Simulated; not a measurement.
# TiRh: response to strain

Aim: deform TiRh (equal xx and yy strain of +1 %) and compute stress, forces and field gradients with LAPW, PAW and all-electron datasets made for the crystal.

Method: DFT PBEsol, scalar-relativistic.

**1. Starting point**

The structure is tetragonal, space group P4/mmm (No. 123). Conventional cell: a = 2.988 Å, b = 2.988 Å, c = 3.350 Å, α = 90.00°, β = 90.00°, γ = 90.00°. Ti (site symmetry 4/mmm) is surrounded by 8 Rh at 2.70 Å and 4 Ti at 2.99 Å. Rh (site symmetry 4/mmm) has 8 Ti at 2.70 Å and 4 Rh at 2.99 Å as nearest neighbours.

As a file:

```xyz
2
Lattice="2.9880 0.0000 0.0000 0.0000 2.9880 0.0000 0.0000 0.0000 3.3500" Properties=species:S:1:pos:R:3 pbc="T T T"
Ti    1.4940    1.4940    1.6750
Rh    0.0000    0.0000    0.0000
```

Atoms are numbered in the order of the input: Ti1, Rh2.

**2. After the deformation**

Space group P4/mmm before, P4/mmm after.

**3. LAPW, all electrons**

input.yaml reads:

```yaml
crystal:
  lattice:
    - [3.01788, 0.0, 0.0]
    - [0.0, 3.01788, 0.0]
    - [0.0, 0.0, 3.35]
  atoms:
    - { symbol: Ti, position: [0.5, 0.5, 0.5] }
    - { symbol: Rh, position: [0.0, 0.0, 0.0] }
kpoints:
  mp_grid: { grid: [11, 11, 10] }
  band_path:
    path:
      - [0.0, 0.0, 0.0]
      - [0.0, 0.5, 0.0]
      - [0.5, 0.5, 0.0]
      - [0.0, 0.0, 0.0]
      - [0.0, 0.0, 0.5]
      - [0.0, 0.5, 0.5]
      - [0.5, 0.5, 0.5]
      - [0.0, 0.0, 0.5]
      - [0.0, 0.5, 0.0]
    npoints: 5
scf:
  occupations: { method: fermi_dirac, width: 0.05 }
hamiltonian:
  xc: pbesol
  pseudopotentials: { kind: all_electron, lapw: { basis_error: 0.001 } }
output:
  forces: true
  stress: true
  eigenvalues: true
```

Command:

```sh
> dft run input.yaml --threads 1 --pin off --max-ram 3072MiB --backend cpu --events-out ev --progress --plain --runs-dir out
```

The program printed, shortened:

```text
LAPW: plane waves up to 8.259 Å⁻¹, error target 1.0e-3 eV per atom; small_component_spin mean_spin; Ti in spheres of 1.329 Å, 12 of its electrons in bands, Dirac shells []; Rh in spheres of 1.383 Å, 27 of its electrons in bands, Dirac shells []
[...]
Pseudopotentials: kind: all_electron
Pseudopotential: Ti, LAPW, valence charge 12, Koelling and Harmon's equation, gaussian nucleus
Pseudopotential: Rh, LAPW, valence charge 27, Koelling and Harmon's equation, gaussian nucleus
Functional definition: PBEsol
[...]
Crystal: 2 atoms, lattice volume = 30.510 Å³
Basis set: ecut = 259.89340974518944 eV, 277 PW (Γ), exchange–correlation at level 2
Bands: 24, of which v1, the nominal top of the filled ones, is band 20 counted from 1 (19 counted from 0)
Symmetry: 16 space group operations
Space group: P4/mmm (ITA 123), of the structure as read, at distance tolerance 3.1e-5 Å
k-points: 126 of 1210
[...]
SCF iter   1: F=—  HF=-153333.305136 eV  |F-HF|=—  |Δ(HF+E_count)|=         —  Δρ=5.24e-2  dr2=9.67e-1  ethr=2.48e-3  ⟨swp⟩=2.0  Hψ=20417  notcnv=0
[...]
the basis was enlarged: its passes take 825.6 KiB over the memory plan, 1 of 1 planned eigensolver slots
[...]
SCF iter  12: F=-153332.188996 eV  HF=-153332.188996 eV  |F-HF|=3.61e-9  |Δ(HF+E_count)|=   7.88e-8  Δρ=2.70e-6  dr2=4.19e-9  ethr=8.91e-10  ⟨swp⟩=2.0  Hψ=9120  notcnv=0
[...]
NSCF: frozen V_eff on 41 k-points
SCF converged after 12 iterations
Free energy (F): -153332.188996 eV
[...]
E sigma→0 (E₀):  -153332.179072 eV
Entropy (-TS):   -0.019848 eV (-9.924 meV/atom)
Fermi energy:    19.121222 eV
[...]
--- Forces (eV/Å), atoms counted from 1 ---
  atom   1  Ti    -0.00000000     0.00000000     0.00000000
  atom   2  Rh     0.00000000     0.00000000     0.00000000
[...]
--- Stress (GPa, compression-positive) ---
      -11.223352      -0.000000       0.000000
       -0.000000     -11.223352      -0.000000
        0.000000      -0.000000      -7.773747
  P = ⅓ Tr σ = -10.0735 GPa (-100.735 kbar)
--- Band table (eV; the first three rows and the last of 126) ---
  k-point 0: bands = ["-277.8812", "-277.8786", "-277.8643", "-277.8643", "-277.8420", "-59.6224", "-38.1498", "-27.5034", "-27.4909", "-27.4909", "-14.4468", "-14.3562", "-14.3562", "11.7356", "14.0551", "14.1568", "16.7380", "16.7380", "17.3388", "19.4668", "20.2761", "21.5611", [...]
[...]
```

Wall time 29 s (1 thread of Arm Neoverse V2, shared host); peak memory 0.5 GiB.

Result: pressure -10.07 GPa; no gap.

**4. Frozen-core PAW**

input.yaml reads:

```yaml
crystal:
  lattice:
    - [3.01788, 0.0, 0.0]
    - [0.0, 3.01788, 0.0]
    - [0.0, 0.0, 3.35]
  atoms:
    - { symbol: Ti, position: [0.5, 0.5, 0.5] }
    - { symbol: Rh, position: [0.0, 0.0, 0.0] }
kpoints:
  mp_grid: { grid: [11, 11, 10] }
scf:
  occupations: { method: fermi_dirac, width: 0.05 }
hamiltonian:
  xc: pbesol
  pseudopotentials: { kind: paw }
output:
  forces: true
  stress: true
  eigenvalues: true
  efg: { contact_densities: true }
```

Command:

```sh
> dft run input.yaml --threads 1 --pin off --max-ram 3072MiB --backend cpu --events-out ev --progress --plain --runs-dir out
```

The program printed, shortened:

```text
Rh: output.efg is read without spin–orbit coupling, which moves field gradients at and beside such atoms by some per cent and up to a factor of two; PAW files take it under magnetization.noncollinear and magnetization.spin_orbit
[...]
Pseudopotentials: kind: paw
Pseudopotential: Ti, paw, valence charge 12, recommended cutoff 420 eV (normal)
Pseudopotential: Rh, paw, valence charge 17, recommended cutoff 420 eV (normal)
[... 1 set-up line as earlier in the session ...]
[...]
Crystal: 2 atoms, lattice volume = 30.510 Å³
Basis set: ecut = 420 eV, 595 PW (Γ), exchange–correlation on 48×48×48 points (8 copies of the dense FFT grid, shifted against one another)
Bands: 19, of which v1, the nominal top of the filled ones, is band 15 counted from 1 (14 counted from 0)
[... 2 set-up lines as earlier in the session ...]
k-points: 126 of 1210
[...]
  atom   1  Ti     0.00000000    -0.00000000    -0.00000000
  atom   2  Rh    -0.00000000     0.00000000     0.00000000
[...]
--- Stress (GPa, compression-positive) ---
      -11.208268      -0.000000       0.000000
       -0.000000     -11.208268      -0.000000
        0.000000      -0.000000      -7.774534
  P = ⅓ Tr σ = -10.0637 GPa (-100.637 kbar)
--- PAW observables at the nuclei: V_zz in 10²¹ V/m², potentials from the cell's mean, atoms counted from 1 ---
  atom   1  Ti V_zz =    -0.352419   η = 0.0000   by run symmetry: allowed
            electrostatic potential = -2535.719143 V   contact ρ = 56644.549568 e/Å³
  atom   2  Rh V_zz =    +1.022043   η = 0.0000   by run symmetry: allowed
            electrostatic potential = -7024.105759 V   contact ρ = 788691.290072 e/Å³
--- Band table (eV; the first three rows and the last of 126) ---
  k-point 0: bands = ["-60.8438", "-39.3707", "-28.7298", "-28.7175", "-28.7175", "-15.6659", "-15.5751", "-15.5751", "10.5137", "12.8350", "12.9369", "15.5166", "15.5166", "16.1170", "18.2441", "19.0535", "20.3393", "20.4346", "20.4346"]
[...]
```

It took 4.5 s on 1 thread of Arm Neoverse V2, shared host; peak memory 0.4 GiB.

Result: pressure -10.06 GPa; no gap; Vzz Ti1 -0.35 (η = 0.00), Rh2 1.02 (η = 0.00) (10²¹ V/m²).

**5. All-electron PAW on datasets made for the crystal**

Changes to input.yaml since step 4:

```diff
@@ -14,3 +14,3 @@
   xc: pbesol
-  pseudopotentials: { kind: paw }
+  pseudopotentials: { kind: all_electron, datasets: crystal }
 output:
```

Command:

```sh
> dft run input.yaml --threads 1 --pin off --max-ram 3072MiB --backend cpu --events-out ev --progress --plain --runs-dir out
```

The program printed, shortened:

```text
[...]
band count auto-derived: 13 (N_el = 13.0; filled up to band 7; 11 by the electrons, moments and atoms)
Rh: output.efg is read without spin–orbit coupling, which moves field gradients at and beside such atoms by some per cent and up to a factor of two; PAW files take it under magnetization.noncollinear and magnetization.spin_orbit
[...]
[... 1 set-up line as earlier in the session ...]
Pseudopotential: Ti, paw, valence charge 12, recommended cutoff 280 eV (normal), Koelling and Harmon's equation, gaussian nucleus
Pseudopotential: Rh, paw, valence charge 17, recommended cutoff 280 eV (normal), Koelling and Harmon's equation, gaussian nucleus
[... 1 set-up line as earlier in the session ...]
[...]
Crystal: 2 atoms, lattice volume = 30.510 Å³
Basis set: ecut = 280 eV, 313 PW (Γ), exchange–correlation on 36×36×40 points (8 copies of the dense FFT grid, shifted against one another)
[...]
  atom   1  Ti    -0.00000000    -0.00000000     0.00000000
  atom   2  Rh    -0.00000000     0.00000000     0.00000000
[...]
--- Stress (GPa, compression-positive) ---
      -11.220765      -0.000000       0.000000
       -0.000000     -11.220765      -0.000000
        0.000000      -0.000000      -7.771332
  P = ⅓ Tr σ = -10.0710 GPa (-100.710 kbar)
  It holds what live shells' own plane waves past their cutoff add
--- PAW observables at the nuclei: V_zz in 10²¹ V/m², potentials from the cell's mean, atoms counted from 1 ---
  atom   1  Ti V_zz =    -0.316561   η = 0.0000   by run symmetry: allowed
            electrostatic potential = -2534.243261 V   contact ρ = 56691.492180 e/Å³
  atom   2  Rh V_zz =    +1.038330   η = 0.0000   by run symmetry: allowed
            electrostatic potential = -7022.263327 V   contact ρ = 788713.293397 e/Å³
--- Band table (eV; the first three rows and the last of 126) ---
  k-point 0: bands = ["11.7355", "14.0552", "14.1569", "16.7381", "16.7381", "17.3389", "19.4668", "20.2762", "21.5611", "21.6565", "21.6565"]
[...]
```

Run time: 11 s. Hardware: 1 thread of Arm Neoverse V2, shared host; peak memory 0.54 GiB.

Result: pressure -10.07 GPa; no gap; Vzz Ti1 -0.32 (η = 0.00), Rh2 1.04 (η = 0.00) (10²¹ V/m²).

**6. Side by side**

Stress (GPa, compression positive):

```csv
method,xx,yy,zz,yz,xz,xy
LAPW,-11.22,-11.22,-7.77,0.00,0.00,0.00
PAW,-11.21,-11.21,-7.77,0.00,0.00,0.00
crystal datasets,-11.22,-11.22,-7.77,0.00,0.00,0.00
```

| method | pressure (GPa) | Vzz Ti1 (10²¹ V/m²) | Vzz Rh2 (10²¹ V/m²) | SCF cycles, all passes |
| --- | --- | --- | --- | --- |
| LAPW | -10.07 | – | – | 12 |
| PAW | -10.06 | -0.35 | 1.02 | 6 |
| crystal datasets | -10.07 | -0.32 | 1.04 | 10 |

**7. What came out**

| quantity | value |
| --- | --- |
| pressure | LAPW -10.07, PAW -10.06, crystal datasets -10.07 GPa |
| largest shear or deviatoric stress (LAPW) | 2.30 GPa |

**Reading.** The largest part of the stress beyond the pressure is 2.30 GPa in size, in the zz component; the atoms are carried along and not relaxed. No run of the undeformed cell stands beside it, so the pressure holds what the given cell had before the change. PAW: stress within 0.02 GPa of LAPW. Crystal datasets: stress within 0.01 GPa of LAPW.
